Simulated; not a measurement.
# SiGeO (triplet): the correlation ladder, cc-pVTZ

How much of the correlation energy of SiGeO (triplet) does each wave-function method recover here?

Program: an electronic-structure code, Gaussian basis. Level of theory: cc-pVTZ, core rule «outside noble gas», up to 20 orbitals frozen. These are calculated values, not measurements.

To be run: UHF; CCSD(T) on ROHF; CCSD(T) on UHF; BCCD(T) on ROHF; CCSDT(Q) on ROHF; CCSDT(Q) on UHF.

7 further runs of the same task are left out: 3 for a known fault of the program, 4 set aside as unsound or not needed.

**1. What is computed**

The geometry is a PBE0/def2-TZVP stationary point (not a proven minimum) of the parent state, kept for this charge and spin. No spin-orbit coupling is included. The filled d shell of Ge may be among the frozen orbitals whatever the setting's name suggests; the logs give the count.

3 atoms, charge 0, spin multiplicity 3.

Atoms are counted from 1 here; the program's logs count them from 0.

Bond lengths: O1–Ge2 1.628 Å, Ge2–Si3 2.311 Å. Angles: O1–Ge2–Si3 180.0°.

In the tables R marks a restricted open-shell determinant and U an unrestricted one; energies count from the table's Hartree-Fock row.

**2. UHF**

The input, in.yaml:

```yaml
crystal:
  periodic: [false, false, false]
  atoms:
    - {symbol: O, position_ang: [0.000000, 0.000000, -1.855228]}
    - {symbol: Ge, position_ang: [0.000000, 0.000000, -0.227715]}
    - {symbol: Si, position_ang: [0.000000, 0.000000, 2.082943]}
basis:
  gaussian: {orbitals: cc-pVTZ}
magnetization: {spin_polarized: true, initial_magnetization: 2}
hamiltonian: {xc: hf}
output: {orbitals: {seedname: orbitals}}
```

Launch:

```bash
dft run in.yaml --threads 1 --pin off --events-out ev --progress --plain --max-ram 2816MiB --backend cpu
```

The program printed:

```text
Functional definition: HF
  name "HF"
  cite "Fock, Z. Phys. 61, 126 (1930) doi:10.1007/BF01340294"
  parent pbe
  exchange = exact_x
  correlation = 0
678 factors; integrals over basis functions are off by at most 1.3e-3 eV
mean field evaluation 1: about -66366.4432 eV, gradient 3.6e1 eV
mean field evaluation 2: about -66366.5581 eV, gradient 3.6e1 eV
mean field evaluation 4: about -66372.6436 eV, gradient 3.7e0 eV
mean field evaluation 8: about -66372.8597 eV, gradient 3.0e-1 eV
mean field evaluation 16: about -66372.8636 eV, gradient 2.4e-5 eV
mean field evaluation 32: about -66369.5355 eV, gradient 1.3e1 eV
mean field evaluation 64: about -66371.3754 eV, gradient 2.2e0 eV
mean field evaluation 96: about -66365.5842 eV, gradient 9.7e0 eV
mean field -66372.86362645 eV, -2439.1577491293 hartree, gradient 2.4e-5 eV, S^2 2.054084; 0 other end points of the search recorded, 0 dependent functions left out
reference -66372.86362645 eV, -2439.1577491293 hartree; 28, 26 occupied and 79, 81 virtual orbitals, 678 factors
Total energy: -66372.86362645 eV, -2439.1577491293 hartree
```

Run time: 6.5 s. Hardware: 1 thread of AMD EPYC 7R13, shared host; peak memory 0.31 GiB.

From the report: ⟨S²⟩ of the determinant 2.054 (pure triplet: 2.00).

**3. CCSD(T) on ROHF**

in.yaml, as its differences from that of step 2:

```diff
@@ -8,4 +8,4 @@
   gaussian: {orbitals: cc-pVTZ}
-magnetization: {spin_polarized: true, initial_magnetization: 2}
-hamiltonian: {xc: hf}
-output: {orbitals: {seedname: orbitals}}
+magnetization: {spin_polarized: false, initial_magnetization: 2}
+correlation: {method: ccsd_t, electrons: outside_noble_gas}
+output: {forces: true}
```

Launch:

```bash
dft run in.yaml --threads 2 --pin off --events-out ev --progress --plain --max-ram 16896MiB --backend cuda --devices 0, --max-vram 18GiB
```

The program printed:

```text
Functional definition: HF
  name "HF"
  cite "Fock, Z. Phys. 61, 126 (1930) doi:10.1007/BF01340294"
  parent pbe
  exchange = exact_x
  correlation = 0
678 factors; integrals over basis functions are off by at most 1.3e-3 eV
mean field evaluation 1: about -66366.1365 eV, gradient 5.0e1 eV
mean field evaluation 2: about -66366.2483 eV, gradient 5.1e1 eV
mean field evaluation 4: about -66371.0546 eV, gradient 2.1e1 eV
mean field evaluation 8: about -66372.6763 eV, gradient 1.7e0 eV
mean field evaluation 16: about -66372.6974 eV, gradient 9.1e-5 eV
mean field evaluation 32: about -66363.6627 eV, gradient 3.1e1 eV
mean field evaluation 64: about -66371.4204 eV, gradient 1.8e0 eV
mean field evaluation 96: about -66372.3014 eV, gradient 5.2e0 eV
mean field evaluation 128: about -66367.1528 eV, gradient 7.8e0 eV
mean field evaluation 160: about -66367.9657 eV, gradient 3.8e0 eV
mean field evaluation 192: about -66363.7834 eV, gradient 3.1e1 eV
mean field evaluation 224: about -66365.4310 eV, gradient 6.3e0 eV
mean field evaluation 256: about -66367.6284 eV, gradient 1.3e1 eV
mean field evaluation 288: about -66366.1187 eV, gradient 1.1e1 eV
mean field evaluation 320: about -66369.6559 eV, gradient 9.7e-3 eV
mean field evaluation 352: about -66369.3145 eV, gradient 4.1e-1 eV
mean field evaluation 384: about -66369.7564 eV, gradient 3.2e0 eV
mean field evaluation 416: about -66366.4176 eV, gradient 1.5e1 eV
mean field evaluation 448: about -66370.2149 eV, gradient 3.8e-1 eV
mean field evaluation 480: about -66368.6378 eV, gradient 5.0e-4 eV
mean field evaluation 512: about -66367.5543 eV, gradient 4.8e-1 eV
mean field evaluation 544: about -66367.5573 eV, gradient 1.8e-1 eV
mean field evaluation 576: about -66368.7719 eV, gradient 3.3e0 eV
mean field evaluation 608: about -66367.1930 eV, gradient 2.6e0 eV
mean field evaluation 640: about -66366.8627 eV, gradient 1.2e-1 eV
mean field evaluation 672: about -66364.3564 eV, gradient 1.6e1 eV
mean field evaluation 704: about -66369.6470 eV, gradient 3.9e-1 eV
mean field evaluation 736: about -66369.6550 eV, gradient 3.0e-1 eV
mean field evaluation 768: about -66365.2397 eV, gradient 8.6e-3 eV
mean field evaluation 800: about -66365.1103 eV, gradient 7.6e-2 eV
mean field evaluation 832: about -66365.1102 eV, gradient 4.3e-3 eV
mean field evaluation 864: about -66369.4255 eV, gradient 5.8e-3 eV
mean field evaluation 896: about -66368.4953 eV, gradient 1.6e-3 eV
mean field evaluation 928: about -66369.4255 eV, gradient 2.4e-2 eV
mean field evaluation 960: about -66369.6559 eV, gradient 9.5e-4 eV
mean field evaluation 992: about -66368.9965 eV, gradient 5.9e0 eV
mean field evaluation 1024: about -66367.5508 eV, gradient 7.0e-1 eV
mean field -66372.69735165 eV, -2439.1516386430 hartree, gradient 3.9e-6 eV, S^2 2.000000; 9 other end points of the search recorded, 0 dependent functions left out
mean field evaluation 1056: about -66372.8383 eV, gradient 6.4e-1 eV
mean field evaluation 1088: about -66369.1266 eV, gradient 1.3e1 eV
mean field evaluation 1120: about -66368.8640 eV, gradient 1.0e0 eV
determinant -66372.69735165 eV, -2439.1516386430 hartree, with singles and doubles -66384.53469277 eV, -2439.5866529057 hartree
determinant -66370.21989977 eV, -2439.0605939656 hartree, with singles and doubles -66381.26588235 eV, -2439.4665263383 hartree
determinant -66369.65592005 eV, -2439.0398680931 hartree, with singles and doubles -66381.68920307 eV, -2439.4820830878 hartree
determinant -66369.42552599 eV, -2439.0314012678 hartree, with singles and doubles -66381.26864795 eV, -2439.4666279722 hartree
determinant -66369.31766729 eV, -2439.0274375338 hartree, with singles and doubles -66381.52881629 eV, -2439.4761889823 hartree
determinant -66367.55769283 eV, -2438.9627596652 hartree, with singles and doubles -66378.75800763 eV, -2439.3743636424 hartree
20 core orbitals not correlated: weight in the atoms' cores, before any rotation towards them, 0.988 or more for the frozen orbitals, at most 0.011 for the correlated occupied ones
reference -66372.69735165 eV, -2439.1516386430 hartree; 8, 6 occupied and 79, 81 virtual orbitals, 678 factors
second order -11.55012859 eV of doubles, -0.07057310 eV of singles
cycle   1  -11.73825401 eV  change   -9.1e-1 eV  update   2.7e-2
cycle   2  -11.77337585 eV  change   -3.5e-2 eV  update   7.6e-3
cycle   3  -11.76971892 eV  change    3.7e-3 eV  update   4.5e-3
cycle   4  -11.77167866 eV  change   -2.0e-3 eV  update   2.6e-3
cycle   5  -11.77224815 eV  change   -5.7e-4 eV  update   1.5e-3
cycle   6  -11.77351469 eV  change   -1.3e-3 eV  update   7.9e-4
cycle   7  -11.77344208 eV  change    7.3e-5 eV  update   2.9e-4
cycle   8  -11.77371424 eV  change   -2.7e-4 eV  update   1.3e-4
cycle   9  -11.77371451 eV  change   -2.7e-7 eV  update   5.6e-5
cycle  10  -11.77368148 eV  change    3.3e-5 eV  update   2.1e-5
cycle  11  -11.77366761 eV  change    1.4e-5 eV  update   8.7e-6
cycle  12  -11.77367183 eV  change   -4.2e-6 eV  update   3.6e-6
cycle  13  -11.77366792 eV  change    3.9e-6 eV  update   1.8e-6
cycle  14  -11.77366897 eV  change   -1.1e-6 eV  update   8.8e-7
perturbative correction -0.73756411 eV, -0.0271049812 hartree
the calculation of the forces begins
mean field evaluation 1152: about -66372.6974 eV, gradient 3.9e-6 eV
Total energy: -66385.20858473 eV, -2439.6114179785 hartree
Atom 0 at     0.000000     0.000000    -1.855228 Å, force    -0.000000     0.000000    -0.614641 eV/Å
Atom 1 at     0.000000     0.000000    -0.227715 Å, force     0.000000    -0.000000     0.210752 eV/Å
Atom 2 at     0.000000     0.000000     2.082943 Å, force     0.000000     0.000000     0.403888 eV/Å
Dipole moment:    -0.000000     0.000000     0.519408 e Å
```

Wall time 71 s (1 × H100 (card shared with other runs) with 2 threads of AMD EPYC 7R13, shared host); peak host memory 1 GiB.

From the report: correlation -12.5112 eV; T1 0.035; largest double amplitude 0.06.

**4. CCSD(T) on UHF**

in.yaml, as its differences from that of step 3:

```diff
@@ -8,3 +8,3 @@
   gaussian: {orbitals: cc-pVTZ}
-magnetization: {spin_polarized: false, initial_magnetization: 2}
+magnetization: {spin_polarized: true, initial_magnetization: 2}
 correlation: {method: ccsd_t, electrons: outside_noble_gas}
```

The command is unchanged.

The program printed:

```text
Functional definition: HF
  name "HF"
  cite "Fock, Z. Phys. 61, 126 (1930) doi:10.1007/BF01340294"
  parent pbe
  exchange = exact_x
  correlation = 0
678 factors; integrals over basis functions are off by at most 1.3e-3 eV
mean field evaluation 1: about -66366.4432 eV, gradient 3.6e1 eV
mean field evaluation 2: about -66366.5581 eV, gradient 3.6e1 eV
mean field evaluation 4: about -66372.6439 eV, gradient 3.7e0 eV
mean field evaluation 8: about -66372.8597 eV, gradient 3.0e-1 eV
mean field evaluation 16: about -66372.8636 eV, gradient 6.9e-6 eV
mean field evaluation 32: about -66370.4873 eV, gradient 3.6e-1 eV
mean field evaluation 64: about -66372.8558 eV, gradient 4.3e-1 eV
mean field evaluation 96: about -66370.6110 eV, gradient 5.5e0 eV
mean field evaluation 128: about -66366.5952 eV, gradient 1.5e1 eV
mean field evaluation 160: about -66371.9004 eV, gradient 2.9e0 eV
mean field evaluation 192: about -66370.4110 eV, gradient 1.6e0 eV
mean field evaluation 224: about -66369.5036 eV, gradient 1.5e-1 eV
mean field evaluation 256: about -66369.0145 eV, gradient 6.1e-1 eV
mean field evaluation 288: about -66368.3604 eV, gradient 1.5e1 eV
mean field evaluation 320: about -66369.4925 eV, gradient 5.8e-1 eV
mean field evaluation 352: about -66369.5631 eV, gradient 2.4e-3 eV
mean field evaluation 384: about -66369.5254 eV, gradient 3.8e0 eV
mean field evaluation 416: about -66369.6255 eV, gradient 2.0e0 eV
mean field evaluation 448: about -66369.4509 eV, gradient 8.6e-1 eV
mean field evaluation 480: about -66369.4819 eV, gradient 9.0e-1 eV
mean field evaluation 512: about -66367.2975 eV, gradient 1.5e1 eV
mean field evaluation 544: about -66370.4281 eV, gradient 5.9e-3 eV
mean field evaluation 576: about -66370.4281 eV, gradient 3.8e-3 eV
mean field evaluation 608: about -66367.6846 eV, gradient 1.3e1 eV
mean field -66372.86362645 eV, -2439.1577491293 hartree, gradient 6.9e-6 eV, S^2 2.054084; 14 other end points of the search recorded, 0 dependent functions left out
determinant -66372.86362645 eV, -2439.1577491293 hartree, with singles and doubles -66384.53442571 eV, -2439.5866430914 hartree
determinant -66370.51485948 eV, -2439.0714335350 hartree, with singles and doubles -66381.18090032 eV, -2439.4634033064 hartree
determinant -66370.42810232 eV, -2439.0682452682 hartree, with singles and doubles -66381.26273895 eV, -2439.4664108204 hartree
determinant -66370.16212403 eV, -2439.0584707463 hartree, with singles and doubles -66381.63475867 eV, -2439.4800822930 hartree
determinant -66369.79933354 eV, -2439.0451384418 hartree, with singles and doubles -66381.01391807 eV, -2439.4572668217 hartree
determinant -66369.69865992 eV, -2439.0414387544 hartree, with singles and doubles -66381.22623044 eV, -2439.4650691575 hartree
determinant -66369.56305716 eV, -2439.0364554449 hartree, with singles and doubles -66381.30852412 eV, -2439.4680933944 hartree
determinant -66369.48769765 eV, -2439.0336860342 hartree, with singles and doubles -66379.41042151 eV, -2439.3983394102 hartree
determinant -66369.46974703 eV, -2439.0330263612 hartree, with singles and doubles -66381.48330382 eV, -2439.4745164300 hartree
20 core orbitals not correlated: weight in the atoms' cores, before any rotation towards them, 0.986 or more for the frozen orbitals, at most 0.012 for the correlated occupied ones
reference -66372.86362645 eV, -2439.1577491293 hartree; 8, 6 occupied and 79, 81 virtual orbitals, 678 factors
second order -11.38100968 eV of doubles, -0.00000000 eV of singles
cycle   1  -11.58166986 eV  change   -9.2e-1 eV  update   2.6e-2
cycle   2  -11.61579375 eV  change   -3.4e-2 eV  update   6.7e-3
cycle   3  -11.61201221 eV  change    3.8e-3 eV  update   3.4e-3
cycle   4  -11.61391985 eV  change   -1.9e-3 eV  update   1.6e-3
cycle   5  -11.61443529 eV  change   -5.2e-4 eV  update   8.7e-4
cycle   6  -11.61516010 eV  change   -7.2e-4 eV  update   4.1e-4
cycle   7  -11.61519007 eV  change   -3.0e-5 eV  update   1.8e-4
cycle   8  -11.61536623 eV  change   -1.8e-4 eV  update   8.2e-5
cycle   9  -11.61536278 eV  change    3.4e-6 eV  update   4.4e-5
cycle  10  -11.61533572 eV  change    2.7e-5 eV  update   1.9e-5
cycle  11  -11.61532414 eV  change    1.2e-5 eV  update   9.6e-6
cycle  12  -11.61532822 eV  change   -4.1e-6 eV  update   4.6e-6
cycle  13  -11.61532389 eV  change    4.3e-6 eV  update   2.5e-6
cycle  14  -11.61532574 eV  change   -1.8e-6 eV  update   1.1e-6
cycle  15  -11.61532569 eV  change    5.3e-8 eV  update   5.3e-7
perturbative correction -0.72440676 eV, -0.0266214575 hartree
the calculation of the forces begins
Total energy: -66385.20335890 eV, -2439.6112259326 hartree
Atom 0 at     0.000000     0.000000    -1.855228 Å, force    -0.000000     0.000000    -0.581190 eV/Å
Atom 1 at     0.000000     0.000000    -0.227715 Å, force     0.000000    -0.000000     0.174850 eV/Å
Atom 2 at     0.000000     0.000000     2.082943 Å, force    -0.000000     0.000000     0.406340 eV/Å
Dipole moment:     0.000000     0.000000     0.524365 e Å
```

It took 35 s on 1 × H100 (card shared with other runs) with 2 threads of AMD EPYC 7R13, shared host; peak host memory 1 GiB.

From the report: ⟨S²⟩ of the determinant 2.054 (pure triplet: 2.00); correlation -12.3397 eV; T1 0.034; largest double amplitude 0.06.

**5. BCCD(T) on ROHF**

in.yaml, as its differences from that of step 4:

```diff
@@ -8,4 +8,3 @@
   gaussian: {orbitals: cc-pVTZ}
-magnetization: {spin_polarized: true, initial_magnetization: 2}
-correlation: {method: ccsd_t, electrons: outside_noble_gas}
-output: {forces: true}
+magnetization: {spin_polarized: false, initial_magnetization: 2}
+correlation: {method: bccd_t, electrons: outside_noble_gas}
```

Launched as before.

The program printed:

```text
Functional definition: HF
  name "HF"
  cite "Fock, Z. Phys. 61, 126 (1930) doi:10.1007/BF01340294"
  parent pbe
  exchange = exact_x
  correlation = 0
678 factors; integrals over basis functions are off by at most 1.3e-3 eV
mean field evaluation 1: about -66366.1365 eV, gradient 5.0e1 eV
mean field evaluation 2: about -66366.2483 eV, gradient 5.1e1 eV
mean field evaluation 4: about -66371.0546 eV, gradient 2.1e1 eV
mean field evaluation 8: about -66372.6763 eV, gradient 1.7e0 eV
mean field evaluation 16: about -66372.6974 eV, gradient 9.1e-5 eV
mean field evaluation 32: about -66363.6627 eV, gradient 3.1e1 eV
mean field evaluation 64: about -66371.4204 eV, gradient 1.8e0 eV
mean field evaluation 96: about -66372.3014 eV, gradient 5.2e0 eV
mean field evaluation 128: about -66367.1528 eV, gradient 7.8e0 eV
mean field evaluation 160: about -66367.9657 eV, gradient 3.8e0 eV
mean field evaluation 192: about -66363.7834 eV, gradient 3.1e1 eV
mean field evaluation 224: about -66365.4310 eV, gradient 6.3e0 eV
mean field evaluation 256: about -66367.6284 eV, gradient 1.3e1 eV
mean field evaluation 288: about -66366.1187 eV, gradient 1.1e1 eV
mean field evaluation 320: about -66369.6559 eV, gradient 9.7e-3 eV
mean field evaluation 352: about -66369.3145 eV, gradient 4.1e-1 eV
mean field evaluation 384: about -66369.7564 eV, gradient 3.2e0 eV
mean field evaluation 416: about -66366.4176 eV, gradient 1.5e1 eV
mean field evaluation 448: about -66370.2149 eV, gradient 3.8e-1 eV
mean field evaluation 480: about -66368.6378 eV, gradient 5.0e-4 eV
mean field evaluation 512: about -66367.5543 eV, gradient 4.8e-1 eV
mean field evaluation 544: about -66367.5573 eV, gradient 1.8e-1 eV
mean field evaluation 576: about -66368.7719 eV, gradient 3.3e0 eV
mean field evaluation 608: about -66367.1930 eV, gradient 2.6e0 eV
mean field evaluation 640: about -66366.8627 eV, gradient 1.2e-1 eV
mean field evaluation 672: about -66364.3564 eV, gradient 1.6e1 eV
mean field evaluation 704: about -66369.6470 eV, gradient 3.9e-1 eV
mean field evaluation 736: about -66369.6550 eV, gradient 3.0e-1 eV
mean field evaluation 768: about -66365.2397 eV, gradient 8.6e-3 eV
mean field evaluation 800: about -66365.1103 eV, gradient 7.6e-2 eV
mean field evaluation 832: about -66365.1102 eV, gradient 4.3e-3 eV
mean field evaluation 864: about -66369.4255 eV, gradient 5.8e-3 eV
mean field evaluation 896: about -66368.4953 eV, gradient 1.6e-3 eV
mean field evaluation 928: about -66369.4255 eV, gradient 2.4e-2 eV
mean field evaluation 960: about -66369.6559 eV, gradient 9.5e-4 eV
mean field evaluation 992: about -66368.9965 eV, gradient 5.9e0 eV
mean field evaluation 1024: about -66367.5508 eV, gradient 7.0e-1 eV
mean field -66372.69735165 eV, -2439.1516386430 hartree, gradient 3.9e-6 eV, S^2 2.000000; 9 other end points of the search recorded, 0 dependent functions left out
mean field evaluation 1056: about -66372.8383 eV, gradient 6.4e-1 eV
mean field evaluation 1088: about -66369.1266 eV, gradient 1.3e1 eV
mean field evaluation 1120: about -66368.8640 eV, gradient 1.0e0 eV
determinant -66372.69735165 eV, -2439.1516386430 hartree, with singles and doubles -66384.53469277 eV, -2439.5866529057 hartree
determinant -66370.21989977 eV, -2439.0605939656 hartree, with singles and doubles -66381.26588235 eV, -2439.4665263383 hartree
determinant -66369.65592005 eV, -2439.0398680931 hartree, with singles and doubles -66381.68920307 eV, -2439.4820830878 hartree
determinant -66369.42552599 eV, -2439.0314012678 hartree, with singles and doubles -66381.26864795 eV, -2439.4666279722 hartree
determinant -66369.31766729 eV, -2439.0274375338 hartree, with singles and doubles -66381.52881629 eV, -2439.4761889823 hartree
determinant -66367.55769283 eV, -2438.9627596652 hartree, with singles and doubles -66378.75800763 eV, -2439.3743636424 hartree
20 core orbitals not correlated: weight in the atoms' cores, before any rotation towards them, 0.988 or more for the frozen orbitals, at most 0.011 for the correlated occupied ones
reference -66372.69735165 eV, -2439.1516386430 hartree; 8, 6 occupied and 79, 81 virtual orbitals, 678 factors
second order -11.55012859 eV of doubles, -0.07057310 eV of singles
cycle   1  -11.61285930 eV  change   -7.9e-1 eV  update   5.1e-2
cycle   2  -11.70020169 eV  change   -8.7e-2 eV  update   2.4e-2
cycle   3  -11.71502606 eV  change   -1.5e-2 eV  update   7.8e-3
cycle   4  -11.70357227 eV  change    1.1e-2 eV  update   4.2e-3
cycle   5  -11.70526714 eV  change   -1.7e-3 eV  update   2.8e-3
cycle   6  -11.70484795 eV  change    4.2e-4 eV  update   1.5e-3
cycle   7  -11.70448268 eV  change    3.7e-4 eV  update   7.3e-4
cycle   8  -11.70477431 eV  change   -2.9e-4 eV  update   2.8e-4
cycle   9  -11.70483668 eV  change   -6.2e-5 eV  update   1.0e-4
cycle  10  -11.70482039 eV  change    1.6e-5 eV  update   5.1e-5
cycle  11  -11.70478596 eV  change    3.4e-5 eV  update   2.3e-5
cycle  12  -11.70479845 eV  change   -1.2e-5 eV  update   1.4e-5
perturbative correction -0.81671174 eV, -0.0300136029 hartree
Total energy: -66385.21886184 eV, -2439.6117956552 hartree
```

It took 29 s on 1 × H100 (card shared with other runs) with 2 threads of AMD EPYC 7R13, shared host; peak host memory 0.85 GiB.

From the report: correlation -12.5215 eV; largest double amplitude 0.06.

(Part 1 of 2 ends here.)
